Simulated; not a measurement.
# Ti6O: how settings move the results, part 2 of 2

The task, for Ti6O: test the length of the Broyden history, then test the mixing preconditioner.

DFT PBE, scalar-relativistic, plane waves, PAW. The steps go on from the part before.

### 8 Mixing preconditioner set to none

Input file input.yaml:

```yaml
crystal:
  lattice:
    - [5.1299998608, 0.0, 0.0]
    - [-2.5649999304, 4.4427102009, 0.0]
    - [0.0, 0.0, 4.74]
  atoms:
    - { symbol: Ti, position: [0.333, 0.0, 0.25] }
    - { symbol: Ti, position: [0.0, 0.333, 0.25] }
    - { symbol: Ti, position: [0.667, 0.667, 0.25] }
    - { symbol: Ti, position: [0.0, 0.667, 0.75] }
    - { symbol: Ti, position: [0.667, 0.0, 0.75] }
    - { symbol: Ti, position: [0.333, 0.333, 0.75] }
    - { symbol: O, position: [0.0, 0.0, 0.0] }
basis:
  ecutwfc: 420
kpoints:
  mp_grid: { grid: [12, 12, 8] }
hamiltonian:
  xc: pbe
scf:
  occupations: { method: gaussian, width: 0.1 }
  mixing: { preconditioner: none }
  max_iter: 120
  lower_state_search: "off"
  initial_density: { chi_scale: 0, normalization: atom }
output:
  forces: true
  stress: true
  eigenvalues: true
```

Run with:

```sh
$ dft run input.yaml --threads 2 --pin off --max-ram 5120MiB --backend cpu --events-out ev --progress --plain --runs-dir out
```

The log of the run, cut to the lines that bear on the results:

```text
Warning: RAYON_NUM_THREADS=2 ignored (pool sized by the plan → 2); use --threads N
[...]
Pseudopotentials: kind: paw
Pseudopotential: Ti, paw, valence charge 12, recommended cutoff 420 eV (normal), Ti.paw
Pseudopotential: O, paw, valence charge 6, recommended cutoff 420 eV (normal), O.paw
Functional definition: PBE
[...]
Crystal: 7 atoms, lattice volume = 108.030 Å³
Basis set: ecut = 420 eV, 2097 PW (Γ), exchange–correlation on 72×72×64 points (8 copies of the dense FFT grid, shifted against one another)
Bands: 47, of which v1, the nominal top of the filled ones, is band 39 counted from 1 (38 counted from 0)
Symmetry: 12 space group operations
Space group: P-31m (ITA 162), of the structure as read, at distance tolerance 4.8e-5 Å
k-points: 131 of 1152
[...]
SCF iter   1: F=—  HF=-15570.780832 eV  |F-HF|=—  |Δ(HF+E_count)|=         —  Δρ=8.33e-2  dr2=8.08e0  ethr=3.10e-3  ⟨swp⟩=6.3  Hψ=24368  notcnv=0
[...]
SCF iter  10: F=-15568.563354 eV  HF=-15568.563354 eV  |F-HF|=8.62e-9  |Δ(HF+E_count)|=   9.70e-8  Δρ=3.72e-6  dr2=1.02e-8  ethr=1.28e-10  ⟨swp⟩=10.8  Hψ=23280  notcnv=0
[...]
SCF converged after 10 iterations
Free energy (F): -15568.563354 eV
[...]
E sigma→0 (E₀):  -15568.551216 eV
Entropy (-TS):   -0.024276 eV (-3.468 meV/atom)
Fermi energy:    13.552363 eV
[...]
--- Forces (eV/Å), atoms counted from 1 ---
  atom   1  Ti    -0.05813181    -0.00000000     0.48289311
  atom   2  Ti     0.02906590    -0.05034362     0.48289311
  atom   3  Ti     0.02906590     0.05034362     0.48289311
  atom   4  Ti    -0.02906590     0.05034362    -0.48289311
  atom   5  Ti     0.05813181     0.00000000    -0.48289311
  atom   6  Ti    -0.02906590    -0.05034362    -0.48289311
  atom   7  O      0.00000000    -0.00000000     0.00000000
[...]
--- Stress (GPa, compression-positive) ---
       -0.142863      -0.000000      -0.000000
       -0.000000      -0.142863      -0.000000
       -0.000000      -0.000000      -0.388557
  P = ⅓ Tr σ = -0.2248 GPa (-2.248 kbar)
--- Band table (eV; the first three rows and the last of 131) ---
[...]
```

Run time: 58 s. Hardware: 2 threads of Intel Xeon at 2.50GHz (Skylake/Cascade Lake), shared host; peak memory 0.72 GiB.

Read-out: -2224.0787 eV/atom at zero smearing, pressure -0.22 GPa, largest force 0.486 eV/Å and no gap on the mesh.

### 9 Mixing preconditioner: kerker

Changes to input.yaml since step 8:

```diff
@@ -21,3 +21,3 @@
   occupations: { method: gaussian, width: 0.1 }
-  mixing: { preconditioner: none }
+  mixing: { preconditioner: kerker }
   max_iter: 120
```

Run with:

```sh
$ dft run input.yaml --threads 2 --pin off --max-ram 5120MiB --backend cpu --events-out ev --progress --plain --runs-dir out
```

The log of the run, cut to the lines that bear on the results:

```text
Warning: RAYON_NUM_THREADS=2 ignored (pool sized by the plan → 2); use --threads N
[...]
[... 4 set-up lines as earlier in the session ...]
[...]
Crystal: 7 atoms, lattice volume = 108.030 Å³
Basis set: ecut = 420 eV, 2097 PW (Γ), exchange–correlation on 72×72×64 points (8 copies of the dense FFT grid, shifted against one another)
Bands: 47, of which v1, the nominal top of the filled ones, is band 39 counted from 1 (38 counted from 0)
[... 2 set-up lines as earlier in the session ...]
k-points: 131 of 1152
[...]
SCF iter   1: F=—  HF=-15570.780832 eV  |F-HF|=—  |Δ(HF+E_count)|=         —  Δρ=8.33e-2  dr2=8.08e0  ethr=3.10e-3  ⟨swp⟩=6.3  Hψ=24368  notcnv=0
[...]
SCF iter   8: F=-15568.563354 eV  HF=-15568.563354 eV  |F-HF|=2.99e-8  |Δ(HF+E_count)|=   6.35e-8  Δρ=6.25e-6  dr2=5.22e-8  ethr=1.28e-10  ⟨swp⟩=10.9  Hψ=24195  notcnv=0
[...]
SCF converged after 8 iterations
Free energy (F): -15568.563354 eV
[...]
E sigma→0 (E₀):  -15568.551215 eV
Entropy (-TS):   -0.024278 eV (-3.468 meV/atom)
Fermi energy:    13.552322 eV
[...]
--- Forces (eV/Å), atoms counted from 1 ---
  atom   1  Ti    -0.05809094    -0.00000000     0.48283860
  atom   2  Ti     0.02904547    -0.05030823     0.48283860
  atom   3  Ti     0.02904547     0.05030823     0.48283860
  atom   4  Ti    -0.02904547     0.05030823    -0.48283860
  atom   5  Ti     0.05809094     0.00000000    -0.48283860
  atom   6  Ti    -0.02904547    -0.05030823    -0.48283860
  atom   7  O      0.00000000    -0.00000000     0.00000000
[...]
--- Stress (GPa, compression-positive) ---
       -0.142830      -0.000000      -0.000000
       -0.000000      -0.142830      -0.000000
       -0.000000      -0.000000      -0.388774
  P = ⅓ Tr σ = -0.2248 GPa (-2.248 kbar)
--- Band table (eV; the first three rows and the last of 131) ---
[...]
```

Wall time 48 s (2 threads of Intel Xeon at 2.50GHz (Skylake/Cascade Lake), shared host); peak memory 0.72 GiB.

This run gives -2224.0787 eV/atom at zero smearing, pressure -0.22 GPa, largest force 0.486 eV/Å and no gap on the mesh.

### 10 Mixing preconditioner: ldos

Changes to input.yaml since step 9:

```diff
@@ -21,3 +21,3 @@
   occupations: { method: gaussian, width: 0.1 }
-  mixing: { preconditioner: kerker }
+  mixing: { preconditioner: ldos }
   max_iter: 120
```

Run with:

```sh
$ dft run input.yaml --threads 2 --pin off --max-ram 5120MiB --backend cpu --events-out ev --progress --plain --runs-dir out
```

The log of the run, cut to the lines that bear on the results:

```text
Warning: RAYON_NUM_THREADS=2 ignored (pool sized by the plan → 2); use --threads N
[...]
[... 4 set-up lines as earlier in the session ...]
[...]
Crystal: 7 atoms, lattice volume = 108.030 Å³
Basis set: ecut = 420 eV, 2097 PW (Γ), exchange–correlation on 72×72×64 points (8 copies of the dense FFT grid, shifted against one another)
Bands: 47, of which v1, the nominal top of the filled ones, is band 39 counted from 1 (38 counted from 0)
[... 2 set-up lines as earlier in the session ...]
k-points: 131 of 1152
[...]
SCF iter   1: F=—  HF=-15570.780832 eV  |F-HF|=—  |Δ(HF+E_count)|=         —  Δρ=8.33e-2  dr2=8.08e0  ethr=3.10e-3  ⟨swp⟩=6.3  Hψ=24368  notcnv=0
[...]
SCF iter   9: F=-15568.563354 eV  HF=-15568.563354 eV  |F-HF|=1.25e-9  |Δ(HF+E_count)|=   9.69e-8  Δρ=3.94e-6  dr2=1.08e-8  ethr=1.28e-10  ⟨swp⟩=11.0  Hψ=23582  notcnv=0
[...]
SCF converged after 9 iterations
Free energy (F): -15568.563354 eV
[...]
E sigma→0 (E₀):  -15568.551216 eV
Entropy (-TS):   -0.024277 eV (-3.468 meV/atom)
Fermi energy:    13.552347 eV
[...]
--- Forces (eV/Å), atoms counted from 1 ---
  atom   1  Ti    -0.05813454    -0.00000000     0.48286453
  atom   2  Ti     0.02906727    -0.05034598     0.48286453
  atom   3  Ti     0.02906727     0.05034598     0.48286453
  atom   4  Ti    -0.02906727     0.05034598    -0.48286453
  atom   5  Ti     0.05813454    -0.00000000    -0.48286453
  atom   6  Ti    -0.02906727    -0.05034598    -0.48286453
  atom   7  O     -0.00000000     0.00000000     0.00000000
[...]
--- Stress (GPa, compression-positive) ---
       -0.142911      -0.000000      -0.000000
       -0.000000      -0.142911      -0.000000
       -0.000000      -0.000000      -0.388623
  P = ⅓ Tr σ = -0.2248 GPa (-2.248 kbar)
--- Band table (eV; the first three rows and the last of 131) ---
[...]
```

Wall time 57 s (2 threads of Intel Xeon at 2.50GHz (Skylake/Cascade Lake), shared host); peak memory 0.73 GiB.

This run gives -2224.0787 eV/atom at zero smearing, pressure -0.22 GPa, largest force 0.486 eV/Å and no gap on the mesh.

### 11 Mixing preconditioner set to resta

Changes to input.yaml since step 10:

```diff
@@ -21,3 +21,3 @@
   occupations: { method: gaussian, width: 0.1 }
-  mixing: { preconditioner: ldos }
+  mixing: { preconditioner: resta, eps_inf: 10 }
   max_iter: 120
```

Run with:

```sh
$ dft run input.yaml --threads 2 --pin off --max-ram 5120MiB --backend cpu --events-out ev --progress --plain --runs-dir out
```

The log of the run, cut to the lines that bear on the results:

```text
Warning: RAYON_NUM_THREADS=2 ignored (pool sized by the plan → 2); use --threads N
[...]
[... 4 set-up lines as earlier in the session ...]
[...]
Crystal: 7 atoms, lattice volume = 108.030 Å³
Basis set: ecut = 420 eV, 2097 PW (Γ), exchange–correlation on 72×72×64 points (8 copies of the dense FFT grid, shifted against one another)
Bands: 47, of which v1, the nominal top of the filled ones, is band 39 counted from 1 (38 counted from 0)
[... 2 set-up lines as earlier in the session ...]
k-points: 131 of 1152
[...]
SCF iter   1: F=—  HF=-15570.780832 eV  |F-HF|=—  |Δ(HF+E_count)|=         —  Δρ=8.33e-2  dr2=8.08e0  ethr=3.10e-3  ⟨swp⟩=6.3  Hψ=24368  notcnv=0
[...]
SCF iter   8: F=-15568.563354 eV  HF=-15568.563354 eV  |F-HF|=4.95e-9  |Δ(HF+E_count)|=   6.19e-8  Δρ=3.94e-6  dr2=1.37e-8  ethr=1.28e-10  ⟨swp⟩=10.9  Hψ=24591  notcnv=0
[...]
SCF converged after 8 iterations
Free energy (F): -15568.563354 eV
[...]
E sigma→0 (E₀):  -15568.551216 eV
Entropy (-TS):   -0.024277 eV (-3.468 meV/atom)
Fermi energy:    13.552336 eV
[...]
--- Forces (eV/Å), atoms counted from 1 ---
  atom   1  Ti    -0.05813874    -0.00000000     0.48284033
  atom   2  Ti     0.02906937    -0.05034963     0.48284033
  atom   3  Ti     0.02906937     0.05034963     0.48284033
  atom   4  Ti    -0.02906937     0.05034963    -0.48284033
  atom   5  Ti     0.05813874     0.00000000    -0.48284033
  atom   6  Ti    -0.02906937    -0.05034963    -0.48284033
  atom   7  O      0.00000000     0.00000000     0.00000000
[...]
--- Stress (GPa, compression-positive) ---
       -0.142865      -0.000000      -0.000000
       -0.000000      -0.142865      -0.000000
       -0.000000      -0.000000      -0.388692
  P = ⅓ Tr σ = -0.2248 GPa (-2.248 kbar)
--- Band table (eV; the first three rows and the last of 131) ---
[...]
```

It took 48 s on 2 threads of Intel Xeon at 2.50GHz (Skylake/Cascade Lake), shared host; peak memory 0.72 GiB.

This run gives -2224.0787 eV/atom at zero smearing, pressure -0.22 GPa, largest force 0.486 eV/Å and no gap on the mesh.

### 12 What the mixing preconditioner changes

Each run starts from the atoms' densities, without the program's better default start.

| mixing preconditioner | converged | SCF cycles | energy above the lowest (meV/atom) | CPU time |
| --- | --- | --- | --- | --- |
| none | yes | 10 | 0.00 | 1.9 min |
| kerker | yes | 8 | 0.00 | 94 s |
| ldos | yes | 9 | 0.00 | 1.8 min |
| resta | yes | 8 | 0.00 | 93 s |

CPU times come from a shared host, so they are rough.

Residual dr2 (eV) at cycles 1, 3, 5 and 9:

| mixing preconditioner | 1 | 3 | 5 | 9 |
| --- | --- | --- | --- | --- |
| none | 8.1e+00 | 2.9e-01 | 6.7e-03 | 5.0e-07 |
| kerker | 8.1e+00 | 1.2e-01 | 4.6e-04 | done |
| ldos | 8.1e+00 | 8.7e-01 | 2.4e-03 | 1.1e-08 |
| resta | 8.1e+00 | 1.1e-01 | 3.9e-04 | done |

### 13 What came out

This closing draws on all 2 parts.

| quantity | value |
| --- | --- |
| fewest cycles, length of the Broyden history | 10 with 3, 8 and 16 |
| fewest cycles, mixing preconditioner | 8 with kerker and resta |

**Reading.** For the length of the Broyden history, the fewest cycles, 10, come with 3, 8 and 16; the most, 12, with 1. All converged runs end on the same energy: here the setting changes the path, not the answer. Cycles by mixing preconditioner: 8 for kerker and resta, up to 10 for none. Spin polarisation is off in the runs that give these values; a magnetic solution could lie lower.
